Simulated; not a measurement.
# H2BrO (doublet): correlated methods under varied settings at distance Br1–H2 along a hydrogen transfer = 1.910 Å, part 2 of 2

Gaussian basis; the settings change from run to run. The steps go on from the part before.

## (8) CCSD on UHF/cc-pVDZ

The input, in.yaml:

```yaml
crystal:
  periodic: [false, false, false]
  atoms:
    - {symbol: Br, position_ang: [-2.088465, 0.234988, 0.000000]}
    - {symbol: H, position_ang: [-0.178465, 0.234988, 0.000000]}
    - {symbol: O, position_ang: [1.007535, 0.234988, 0.000000]}
    - {symbol: H, position_ang: [1.259394, -0.704963, 0.000000]}
basis:
  gaussian: {orbitals: cc-pVDZ, point_charges: [{charge: 0.50, position_ang: [3.944, -0.471, 0.433]}]}
magnetization: {spin_polarized: true, initial_magnetization: 1}
correlation: {method: ccsd, electrons: outside_noble_gas}
output: {forces: true}
```

The run is started by

```
dft run in.yaml --threads 1 --pin off --events-out ev --progress --plain --max-ram 2393MiB
```

Output:

```text
Functional definition: HF
  name "HF"
  cite "Fock, Z. Phys. 61, 126 (1930) doi:10.1007/BF01340294"
  parent pbe
  exchange = exact_x
  correlation = 0
532 factors; integrals over basis functions are off by at most 1.7e-3 eV
mean field evaluation 1: about -72062.4446 eV, gradient 2.5e1 eV
mean field evaluation 2: about -72062.4538 eV, gradient 2.5e1 eV
mean field evaluation 4: about -72065.2028 eV, gradient 1.7e0 eV
mean field evaluation 8: about -72065.2385 eV, gradient 1.9e-1 eV
mean field evaluation 16: about -72065.2394 eV, gradient 2.3e-6 eV
mean field evaluation 32: about -72065.2394 eV, gradient 5.1e-4 eV
mean field evaluation 64: about -72065.2216 eV, gradient 1.5e0 eV
mean field evaluation 96: about -72065.0678 eV, gradient 8.4e-3 eV
mean field evaluation 128: about -72063.7897 eV, gradient 1.7e0 eV
mean field evaluation 160: about -72065.2392 eV, gradient 8.3e-3 eV
mean field evaluation 192: about -72063.8171 eV, gradient 1.1e-3 eV
mean field evaluation 224: about -72065.0674 eV, gradient 4.6e-2 eV
mean field evaluation 256: about -72065.0780 eV, gradient 1.6e-1 eV
mean field evaluation 288: about -72065.2225 eV, gradient 7.2e-4 eV
mean field evaluation 320: about -72058.2690 eV, gradient 9.8e-4 eV
mean field evaluation 352: about -72058.7557 eV, gradient 1.2e1 eV
mean field evaluation 384: about -72064.9983 eV, gradient 2.7e0 eV
mean field evaluation 416: about -72065.0714 eV, gradient 1.5e-1 eV
mean field evaluation 448: about -72063.8168 eV, gradient 5.7e-2 eV
mean field evaluation 480: about -72065.2225 eV, gradient 1.4e-3 eV
mean field -72065.23940129 eV, -2648.3487004237 hartree, gradient 2.3e-6 eV, S^2 0.756209; 12 other end points of the search recorded, 0 dependent functions left out
determinant -72065.23940129 eV, -2648.3487004237 hartree, with singles and doubles -72074.21443956 eV, -2648.6785269967 hartree
determinant -72065.22250870 eV, -2648.3480796324 hartree, with singles and doubles -72074.19240316 eV, -2648.6777171738 hartree
determinant -72063.81709631 eV, -2648.2964316799 hartree, with singles and doubles -72072.23744353 eV, -2648.6058737326 hartree
determinant -72063.42049835 eV, -2648.2818569736 hartree, with singles and doubles -72073.01277909 eV, -2648.6343667891 hartree
determinant -72065.23940129 eV, -2648.3487004237 hartree, with singles and doubles -72074.21547265 eV, -2648.6785649619 hartree
determinant -72065.22250870 eV, -2648.3480796324 hartree, with singles and doubles -72074.19256940 eV, -2648.6777232832 hartree
15 core orbitals not correlated: weight in the atoms' cores, before any rotation towards them, 1.000 or more for the frozen orbitals, at most 0.000 for the correlated occupied ones
reference -72065.23940129 eV, -2648.3487004237 hartree; 8, 7 occupied and 28, 29 virtual orbitals, 532 factors
second order -8.37287492 eV of doubles, -0.00000000 eV of singles
cycle   1  -8.97607256 eV  change   -1.2e-6 eV  update   4.4e-6
cycle   2  -8.97607321 eV  change   -6.5e-7 eV  update   4.0e-6
cycle   3  -8.97607337 eV  change   -1.6e-7 eV  update   3.9e-6
cycle   4  -8.97607262 eV  change    7.5e-7 eV  update   3.7e-6
cycle   5  -8.97607232 eV  change    2.9e-7 eV  update   3.6e-6
cycle   6  -8.97607435 eV  change   -2.0e-6 eV  update   3.6e-6
cycle   7  -8.97607474 eV  change   -3.9e-7 eV  update   3.4e-6
cycle   8  -8.97607165 eV  change    3.1e-6 eV  update   3.1e-6
cycle   9  -8.97607122 eV  change    4.3e-7 eV  update   2.7e-6
cycle  10  -8.97607179 eV  change   -5.7e-7 eV  update   2.3e-6
cycle  11  -8.97607267 eV  change   -8.9e-7 eV  update   1.9e-6
cycle  12  -8.97607320 eV  change   -5.3e-7 eV  update   1.3e-6
cycle  13  -8.97607304 eV  change    1.6e-7 eV  update   1.2e-6
cycle  14  -8.97607285 eV  change    1.9e-7 eV  update   1.1e-6
cycle  15  -8.97607240 eV  change    4.5e-7 eV  update   1.1e-6
cycle  16  -8.97607251 eV  change   -1.1e-7 eV  update   9.6e-7
cycle  17  -8.97607266 eV  change   -1.5e-7 eV  update   5.4e-7
cycle  18  -8.97607283 eV  change   -1.7e-7 eV  update   2.2e-7
cycle  19  -8.97607295 eV  change   -1.2e-7 eV  update   9.2e-8
cycle  20  -8.97607292 eV  change    3.0e-8 eV  update   4.3e-8
cycle  21  -8.97607286 eV  change    6.4e-8 eV  update   2.5e-8
cycle  22  -8.97607287 eV  change   -7.4e-9 eV  update   2.1e-8
cycle  23  -8.97607287 eV  change   -1.5e-9 eV  update   1.9e-8
cycle  24  -8.97607287 eV  change   2.6e-10 eV  update   1.8e-8
cycle   1  -8.97607294 eV  update   6.6e-8
cycle   2  -8.97607294 eV  change    4.3e-9 eV  update   2.3e-8
cycle   3  -8.97607294 eV  change   -1.7e-9 eV  update   1.7e-8
cycle   4  -8.97607294 eV  change  -7.9e-11 eV  update   1.6e-8
cycle   5  -8.97607294 eV  change   7.5e-10 eV  update   1.6e-8
cycle   6  -8.97607294 eV  change    1.3e-9 eV  update   1.6e-8
cycle   7  -8.97607294 eV  change    1.5e-9 eV  update   1.5e-8
cycle   8  -8.97607294 eV  change    1.8e-9 eV  update   1.5e-8
cycle   9  -8.97607294 eV  change   -1.6e-9 eV  update   1.4e-8
cycle  10  -8.97607294 eV  change   -2.0e-9 eV  update   1.2e-8
cycle  11  -8.97607294 eV  change  -3.0e-10 eV  update   9.5e-9
cycle  12  -8.97607294 eV  change  -1.6e-10 eV  update   8.6e-9
the calculation of the forces begins
Total energy: -72074.21547423 eV, -2648.6785650201 hartree
Atom 0 at    -2.088465     0.234988     0.000000 Å, force    -1.169046     0.020169    -0.004361 eV/Å
Atom 1 at    -0.178465     0.234988     0.000000 Å, force     6.060932    -0.331921     0.005342 eV/Å
Atom 2 at     1.007535     0.234988     0.000000 Å, force    -4.063289     0.066411     0.064364 eV/Å
Atom 3 at     1.259394    -0.704963     0.000000 Å, force    -0.732897     0.109960    -0.053371 eV/Å
Dipole moment:    -0.648677    -0.275887    -0.004454 e Å
```

It took 24 s on 1 thread of Arm Neoverse V1, shared host.

From the report: ⟨S²⟩ of the determinant 0.756 (pure doublet: 0.75); correlation -8.9761 eV; T1 0.011; largest double amplitude 0.05.

## (9) CCSD on UHF/cc-pVDZ

Edit in.yaml of step 8 so:

```diff
@@ -8,5 +8,6 @@
 basis:
-  gaussian: {orbitals: cc-pVDZ, point_charges: [{charge: 0.50, position_ang: [3.944, -0.471, 0.433]}]}
+  gaussian: {orbitals: cc-pVDZ}
 magnetization: {spin_polarized: true, initial_magnetization: 1}
-correlation: {method: ccsd, electrons: outside_noble_gas}
+correlation: {method: ccsd, electrons: valence, diis_vectors: 2}
+accuracy: high
 output: {forces: true}
```

Launched as before.

Output:

```text
Functional definition: HF
  name "HF"
  cite "Fock, Z. Phys. 61, 126 (1930) doi:10.1007/BF01340294"
  parent pbe
  exchange = exact_x
  correlation = 0
949 factors; integrals over basis functions are off by at most 4.6e-9 eV
mean field evaluation 1: about -72062.2584 eV, gradient 2.5e1 eV
mean field evaluation 2: about -72062.2736 eV, gradient 2.5e1 eV
mean field evaluation 4: about -72064.9548 eV, gradient 1.8e0 eV
mean field evaluation 8: about -72065.0042 eV, gradient 2.2e-1 eV
mean field evaluation 16: about -72065.0054 eV, gradient 2.5e-8 eV
mean field evaluation 32: about -72065.0054 eV, gradient 2.8e-3 eV
mean field evaluation 64: about -72064.3901 eV, gradient 2.2e-8 eV
mean field evaluation 96: about -72064.9879 eV, gradient 4.0e-4 eV
mean field evaluation 128: about -72064.9923 eV, gradient 8.0e-1 eV
mean field evaluation 160: about -72064.0901 eV, gradient 9.7e0 eV
mean field evaluation 192: about -72065.0397 eV, gradient 1.2e-1 eV
mean field evaluation 224: about -72064.3465 eV, gradient 1.1e0 eV
mean field evaluation 256: about -72064.9905 eV, gradient 6.4e-1 eV
mean field evaluation 288: about -72065.0393 eV, gradient 2.7e-2 eV
mean field evaluation 320: about -72064.9868 eV, gradient 1.1e-1 eV
mean field evaluation 352: about -72051.0903 eV, gradient 3.4e1 eV
mean field evaluation 384: about -72065.0344 eV, gradient 4.9e-1 eV
mean field evaluation 416: about -72065.0054 eV, gradient 2.5e-4 eV
mean field evaluation 448: about -72058.5893 eV, gradient 7.0e-3 eV
mean field -72065.03985869 eV, -2648.3413673686 hartree, gradient 5.1e-8 eV, S^2 0.807020; 15 other end points of the search recorded, 0 dependent functions left out
determinant -72065.03985869 eV, -2648.3413673686 hartree, with singles and doubles -72074.39062031 eV, -2648.6850015196 hartree
determinant -72065.00543255 eV, -2648.3401022312 hartree, with singles and doubles -72074.30580827 eV, -2648.6818847349 hartree
determinant -72064.98793987 eV, -2648.3394593868 hartree, with singles and doubles -72074.28027929 eV, -2648.6809465622 hartree
determinant -72064.39011062 eV, -2648.3174895672 hartree, with singles and doubles -72073.12484856 eV, -2648.6384852661 hartree
determinant -72063.69038685 eV, -2648.2917751930 hartree, with singles and doubles -72073.88893639 eV, -2648.6665649759 hartree
determinant -72065.03985869 eV, -2648.3413673686 hartree, with singles and doubles -72074.39095696 eV, -2648.6850138915 hartree
determinant -72065.00543255 eV, -2648.3401022312 hartree, with singles and doubles -72074.30917503 eV, -2648.6820084610 hartree
determinant -72064.98793987 eV, -2648.3394593868 hartree, with singles and doubles -72074.27969657 eV, -2648.6809251474 hartree
determinant -72063.69038685 eV, -2648.2917751930 hartree, with singles and doubles -72074.19748534 eV, -2648.6779039404 hartree
10 core orbitals not correlated: weight in the atoms' cores, before any rotation towards them, 1.000 or more for the frozen orbitals, at most 0.000 for the correlated occupied ones
reference -72065.03985869 eV, -2648.3413673686 hartree; 13, 12 occupied and 28, 29 virtual orbitals, 949 factors
second order -8.66635144 eV of doubles, -0.00000000 eV of singles
cycle   1  -9.35109466 eV  change    3.6e-6 eV  update   2.4e-6
cycle   2  -9.35109509 eV  change   -4.2e-7 eV  update   1.6e-6
cycle   3  -9.35109608 eV  change   -9.9e-7 eV  update   1.0e-6
cycle   4  -9.35109660 eV  change   -5.2e-7 eV  update   4.1e-7
cycle   5  -9.35109689 eV  change   -2.9e-7 eV  update   2.7e-7
cycle   6  -9.35109678 eV  change    1.1e-7 eV  update   1.2e-7
cycle   7  -9.35109668 eV  change    1.0e-7 eV  update   8.4e-8
cycle   8  -9.35109664 eV  change    3.9e-8 eV  update   6.8e-8
cycle   9  -9.35109657 eV  change    7.0e-8 eV  update   6.1e-8
cycle  10  -9.35109603 eV  change    5.4e-7 eV  update   9.3e-8
cycle  11  -9.35109596 eV  change    7.3e-8 eV  update   5.8e-8
cycle  12  -9.35109594 eV  change    2.2e-8 eV  update   5.3e-8
cycle  13  -9.35109593 eV  change    8.5e-9 eV  update   5.1e-8
cycle  14  -9.35109591 eV  change    1.7e-8 eV  update   4.8e-8
cycle  15  -9.35109592 eV  change   -7.1e-9 eV  update   4.1e-8
cycle  16  -9.35109593 eV  change   -9.2e-9 eV  update   2.8e-8
cycle  17  -9.35109596 eV  change   -2.6e-8 eV  update   1.9e-8
cycle  18  -9.35109596 eV  change   -8.8e-9 eV  update   1.2e-8
cycle  19  -9.35109597 eV  change   -4.2e-9 eV  update   8.0e-9
cycle  20  -9.35109597 eV  change   -4.0e-9 eV  update   6.6e-9
cycle  21  -9.35109597 eV  change   -1.1e-9 eV  update   4.5e-9
cycle  22  -9.35109597 eV  change   4.7e-10 eV  update   4.2e-9
cycle  23  -9.35109597 eV  change   4.3e-10 eV  update   4.0e-9
cycle  24  -9.35109597 eV  change   5.4e-10 eV  update   3.7e-9
cycle  25  -9.35109597 eV  change   8.4e-11 eV  update   3.6e-9
cycle  26  -9.35109597 eV  change    1.1e-9 eV  update   3.5e-9
cycle  27  -9.35109597 eV  change   5.0e-10 eV  update   2.9e-9
the calculation of the forces begins
Total energy: -72074.39095467 eV, -2648.6850138071 hartree
Atom 0 at    -2.088465     0.234988     0.000000 Å, force    -0.227187    -0.064865    -0.000000 eV/Å
Atom 1 at    -0.178465     0.234988     0.000000 Å, force     4.724083    -0.227986     0.000000 eV/Å
Atom 2 at     1.007535     0.234988     0.000000 Å, force    -3.996347     0.295718    -0.000000 eV/Å
Atom 3 at     1.259394    -0.704963     0.000000 Å, force    -0.500549    -0.002867    -0.000000 eV/Å
Dipole moment:    -0.133391    -0.315026     0.000000 e Å
```

Wall time 57 s (1 thread of Arm Neoverse V1, shared host); peak memory 0.26 GiB.

From the report: ⟨S²⟩ of the determinant 0.807 (pure doublet: 0.75); correlation -9.3511 eV; T1 0.014; largest double amplitude 0.05.

## (10) All runs side by side

Where basis and cores are those of an earlier UCCSDT(Q)/cc-pVDZ run (-72074.2835 eV), and the state is the same kind, the miss against it is given. † marks a result that the program doubts.

```
                                      level         correlated  functions  energy (eV)  from UCCSDT(Q) (meV)    time
                          MP2 on ROHF/6-31G                all         42  -72064.5458                         5.5 s
         HF/cc-pVDZ (beside a point charge)                            51  -72065.1865                         4.2 s
             MRCISD+Q(relaxed)(5,3)/6-31G †  outside noble gas         42  -72059.7803                        0.84 s
       CCSD on UHF/cc-pVDZ (relativity set)  outside noble gas         51  -72746.3490                          16 s
                          MP2 on UHF/STO-3G  outside noble gas         25  -71283.2030                         1.1 s
                        CCSD on UHF/cc-pVDZ  outside noble gas         51  -72074.0832                 200.4    20 s
CCSD on UHF/cc-pVDZ (beside a point charge)  outside noble gas         51  -72074.2155                          24 s
                        CCSD on UHF/cc-pVDZ            valence         51  -72074.3910                          57 s
```

## (11) Outcome

This closing draws on all 2 parts.

```
quantity                                   value
    runs                                       8
quickest  MRCISD+Q(relaxed)(5,3)/6-31G †, 0.84 s
 slowest               CCSD on UHF/cc-pVDZ, 57 s
```

**Reading.** Total energies in different bases, with other cores or another treatment of relativity can't be set against each other. CCSD on UHF/cc-pVDZ took 68 times as long as MRCISD+Q(relaxed)(5,3)/6-31G †; the jobs differ in more than the method.
